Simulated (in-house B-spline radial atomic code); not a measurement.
# Rf⁷²⁺: ionisation energy by several methods

Wanted: one ionisation energy, Rf⁷²⁺ to configuration [Ar] 3d10 4s2 4p1, up the ladder of functionals.

Program: in-house B-spline radial atomic code version 1. Level of theory: non-relativistic, several functionals, spin-polarised, exact exchange averaged over the configuration; spherical all-electron atom at the radial basis limit. These are calculated values, not measurements, unless marked.

## 1. The system

| Quantity | Value |
| --- | --- |
| element | rutherfordium (Z = 104) |
| charge | +72 |
| electrons | 32 |
| configuration | [Ar] 3d10 4s2 4p2 |
| nucleus | point |

Outer shells as boxes (Hund's rule):

[Ar] 3d10 4s2 4p2
```
[Ar] core
3d [↑↓][↑↓][↑↓][↑↓][↑↓]
4s [↑↓]
4p [↑ ][↑ ][  ]
```

Where spins are not typed, each open shell is filled with up spins first.

## 2. HSE06

Settings, as recorded:

```ini
Z = 104
electrons = 32.0
configuration = [Ar] 3d10 4s2 4p2
hamiltonian = nr
method = hse06
spin_polarised = True
exact_exchange = averaged over the configuration
```

On the command line:

```sh
> python run_scf.py task.json out
```

The settings of every run stand in task.json; they run in order.

Main fields of the result record, rounded:

```text
status: converged
scf [iteration, energy, orbital gradient]:
  - [1, -29350.7388296, 14.6]
  - [2, -29514.7782126, 1.74]
  - [3, -29516.8388023, 0.762]
  - [4, -29517.2403657, 0.335]
  - [5, -29517.3350341, 0.0408]
  - [6, -29517.3364982, 7.55e-05]
  - [7, -29517.3364982, 7.65e-07]
energy [hartree]: {"total": -29517.3364982, "kinetic": 29515.5291668, "nuclear": -63050.4849589, "coulomb": 4354.27977295, "exact_exchange": -83.2511923409, "xc": -253.409286729}
orbitals [hartree, bohr; first row names the columns]:
  - ["name", "occ", "eps", "<r>", "<r^2>", "<1/r>", "r_max", "density_at_nucleus", "spin_orbit_zeta"]
  - ["1s up", 1.0, -4946.6235, 0.014526, 0.00028181, 103.44, 0.0096504, 354310.0, "-"]
  - ["1s down", 1.0, -4946.4721, 0.014526, 0.0002818, 103.44, 0.0096503, 354330.0, "-"]
  - ["2s up", 1.0, -1024.0359, 0.060375, 0.0042658, 24.724, 0.051965, 40433.0, "-"]
  - ["2s down", 1.0, -1023.9561, 0.060371, 0.0042653, 24.725, 0.051965, 40434.0, "-"]
  - ["2p up", 3.0, -1000.3893, 0.050842, 0.0031216, 24.756, 0.040162, "-", 112.36]
  - ["2p down", 3.0, -1000.2518, 0.050845, 0.0031219, 24.754, 0.040167, "-", 112.33]
  - ["3s up", 1.0, -387.51782, 0.14564, 0.024098, 10.1, 0.1377, 10085.0, "-"]
  - ["3s down", 1.0, -387.36858, 0.1456, 0.024079, 10.102, 0.1377, 10085.0, "-"]
  - ["3p up", 3.0, -376.29327, 0.13748, 0.021773, 10.055, 0.12858, "-", 27.468]
  - ["3p down", 3.0, -376.10346, 0.13746, 0.021764, 10.055, 0.12861, "-", 27.46]
  - ["3d up", 5.0, -355.99187, 0.11834, 0.016174, 9.9771, 0.099489, "-", 4.7051]
  - ["3d down", 5.0, -355.86152, 0.11833, 0.016168, 9.978, 0.099487, "-", 4.7062]
  - ["4s up", 1.0, -200.07343, 0.27556, 0.085214, 5.2921, 0.27659, 3676.2, "-"]
  - ["4s down", 1.0, -199.30396, 0.27571, 0.085309, 5.2877, 0.27653, 3668.5, "-"]
  - ["4p up", 2.0, -194.864, 0.26982, 0.082286, 5.2504, 0.27045, "-", 9.9539]
sum_r [bohr^k]: {"-1": 606.2547, "1": 3.845156, "2": 0.7034154}
density_at_nucleus [bohr^-3]: 817023.8
spin_density_at_nucleus [bohr^-3]: -5.9319
mass_velocity [hartree]: -10113.04
darwin [hartree]: 7107.528
radius_at_0.001 [bohr]: 0.6898
radius_enclosing_fraction [bohr]: {"0.5": 0.1044, "0.9": 0.2418, "0.99": 0.3968}
slater [hartree]:
  F0(4s up,4s up): 3.2472
  F0(4s up,4s down): 3.2464
  F0(4s up,4p up): 3.2807
  G1(4s up,4p up): 2.1808
  F0(4s down,4s down): 3.2455
  F0(4s down,4p up): 3.2798
  F0(4p up,4p up): 3.3187
  F2(4p up,4p up): 1.722
ionisation_energy [hartree]: 196.007791
```

Run time: 0.63 s. Hardware: 1 thread, shared host.

The run also solves the next ion with the same method; the record keeps the difference, ionisation_energy. radius_at_0.001 is where the density falls to 0.001 electrons per bohr³.

Radial density 4πr²n(r) and radial functions P(r) = rR(r):

```csv
r (bohr),4πr²n,4s down,4p up
0.000983,8.086,0.1902,0.0063
0.00141,15.22,0.2606,0.0126
0.00203,27.74,0.3504,0.0253
0.00292,47.72,0.4559,0.0499
0.00419,75.57,0.5633,0.0961
0.00602,107.2,0.6427,0.1798
0.00866,130.9,0.6356,0.3225
0.0124,134.1,0.4616,0.5375
0.0179,125.2,0.0410,0.8160
0.0257,140.8,-0.5629,1.0382
0.0369,182.8,-1.0280,0.9523
0.0531,181.0,-0.7626,0.2525
0.0762,152.6,0.4583,-0.9196
0.110,170.7,1.4881,-1.4568
0.157,109.4,0.4446,-0.1232
0.226,36.35,-1.8640,1.9789
0.325,17.38,-2.0713,2.0044
0.467,1.622,-0.6504,0.6235
0.672,0.009820,-0.0501,0.0494
0.965,1.570e-06,-0.0006,0.0006
```

On the record's full grid the radial density has clear maxima near r = 0.010, 0.044, 0.11 bohr.

X-ray form factor of the spherical density:

```csv
sinθ/λ (1/Å),f (electrons)
0,32.000
0.1,31.948
0.2,31.794
0.3,31.540
0.4,31.191
0.6,30.233
0.8,28.985
1,27.524
1.4,24.276
1.8,21.023
2.5,16.113
4,9.077
6,5.055
```

## 3. B97-1

The settings differ from step 2 so:

```diff
@@ -4,3 +4,3 @@
 hamiltonian = nr
-method = hse06
+method = b97_1
 spin_polarised = True
```

Main fields:

```text
status: converged
scf [iteration, energy, orbital gradient]:
  - [1, -29350.8090812, 14.7]
  - [2, -29514.9103489, 1.81]
  - [3, -29517.0341274, 0.793]
  - [4, -29517.4465942, 0.348]
  - [5, -29517.5434113, 0.0421]
  - [6, -29517.544944, 7.81e-05]
  - [7, -29517.544944, 1.04e-06]
energy [hartree]: {"total": -29517.544944, "kinetic": 29515.0332195, "nuclear": -63050.102174, "coulomb": 4354.44615911, "exact_exchange": -70.3350983349, "xc": -266.587050149}
orbitals [hartree, bohr; first row names the columns]:
  - ["name", "occ", "eps", "<r>"]
  - ["1s up", 1.0, -4945.3221, 0.014527]
  - ["1s down", 1.0, -4945.1758, 0.014527]
  - ["2s up", 1.0, -1023.5912, 0.060378]
  - ["2s down", 1.0, -1023.5089, 0.060376]
  - ["2p up", 3.0, -1000.0168, 0.050842]
  - ["2p down", 3.0, -999.88011, 0.050845]
  - ["3s up", 1.0, -387.28115, 0.14567]
  - ["3s down", 1.0, -387.15677, 0.14561]
  - ["3p up", 3.0, -376.09842, 0.13749]
  - ["3p down", 3.0, -375.93716, 0.13746]
  - ["3d up", 5.0, -355.8679, 0.11833]
  - ["3d down", 5.0, -355.75252, 0.11831]
  - ["4s up", 1.0, -200.03421, 0.27551]
  - ["4s down", 1.0, -199.20948, 0.27579]
  - ["4p up", 2.0, -194.84958, 0.26975]
sum_r [bohr^k]: {"-1": 606.251, "1": 3.845004, "2": 0.7033426}
ionisation_energy [hartree]: 196.031741
```

It took 0.6 s on 1 thread, shared host.

## 4. CAM-B3LYP

The settings differ from step 3 so:

```diff
@@ -4,3 +4,3 @@
 hamiltonian = nr
-method = b97_1
+method = camb3lyp
 spin_polarised = True
```

Main fields:

```text
status: converged
scf [iteration, energy, orbital gradient]:
  - [1, -29352.1658602, 14.7]
  - [2, -29516.31425, 1.8]
  - [3, -29518.4435284, 0.788]
  - [4, -29518.8567843, 0.345]
  - [5, -29518.953661, 0.0423]
  - [6, -29518.9552069, 8.29e-05]
  - [7, -29518.9552069, 7.24e-07]
energy [hartree]: {"total": -29518.9552069, "kinetic": 29517.1242876, "nuclear": -63052.2607671, "coulomb": 4354.46772981, "exact_exchange": -66.2905453062, "xc": -271.995911918}
orbitals [hartree, bohr; first row names the columns]:
  - ["name", "occ", "eps", "<r>"]
  - ["1s up", 1.0, -4945.2882, 0.014526]
  - ["1s down", 1.0, -4945.1415, 0.014526]
  - ["2s up", 1.0, -1023.4717, 0.060376]
  - ["2s down", 1.0, -1023.3936, 0.060374]
  - ["2p up", 3.0, -999.95868, 0.050838]
  - ["2p down", 3.0, -999.82885, 0.05084]
  - ["3s up", 1.0, -387.26272, 0.14569]
  - ["3s down", 1.0, -387.12109, 0.14563]
  - ["3p up", 3.0, -376.09755, 0.1375]
  - ["3p down", 3.0, -375.92391, 0.13747]
  - ["3d up", 5.0, -355.86805, 0.11834]
  - ["3d down", 5.0, -355.74407, 0.11832]
  - ["4s up", 1.0, -200.08323, 0.27553]
  - ["4s down", 1.0, -199.31401, 0.27565]
  - ["4p up", 2.0, -194.91401, 0.26975]
sum_r [bohr^k]: {"-1": 606.2717, "1": 3.844981, "2": 0.7033424}
ionisation_energy [hartree]: 196.054185
```

Run time: 0.59 s. Hardware: 1 thread, shared host.

## 5. The ladder

| method | rung | total energy (hartree) | ΔSCF (eV) | −ε highest (eV) | ΔSCF less tabulated (eV) |
| --- | --- | --- | --- | --- | --- |
| B97-1 | global hybrid | -29517.5449 | 5334.30 | 5302.13 (4p up) | -765.70 |
| HSE06 | range-separated hybrid | -29517.3365 | 5333.64 | 5302.52 (4p up) | -766.36 |
| CAM-B3LYP | range-separated hybrid | -29518.9552 | 5334.91 | 5303.88 (4p up) | -765.09 |

What this shows: Against the tabulated ionisation energy, 6100 ± 70 eV (tabulated theoretical; NIST Atomic Spectra Database), the best here is CAM-B3LYP (-765.09 eV) and the worst HSE06 (-766.36 eV, or 13 %). All methods miss on the same side by much the same amount, which points to something that they share. These runs lack relativity altogether, which can outweigh the gaps between the methods, so the nearest may be so by luck. These runs leave out relativity, which matters at this nuclear charge. Open shells are averaged (over orientations, and over spins where the run is restricted), while tables refer to the lowest levels.

Cost against accuracy (CPU time on one thread of a shared host; * marks runs that also wrote radial tables):

| method | CPU time | miss (eV) |
| --- | --- | --- |
| B97-1* | 0.59 s | -765.70 |
| CAM-B3LYP | 0.59 s | -765.09 |
| HSE06* | 0.62 s | -766.36 |
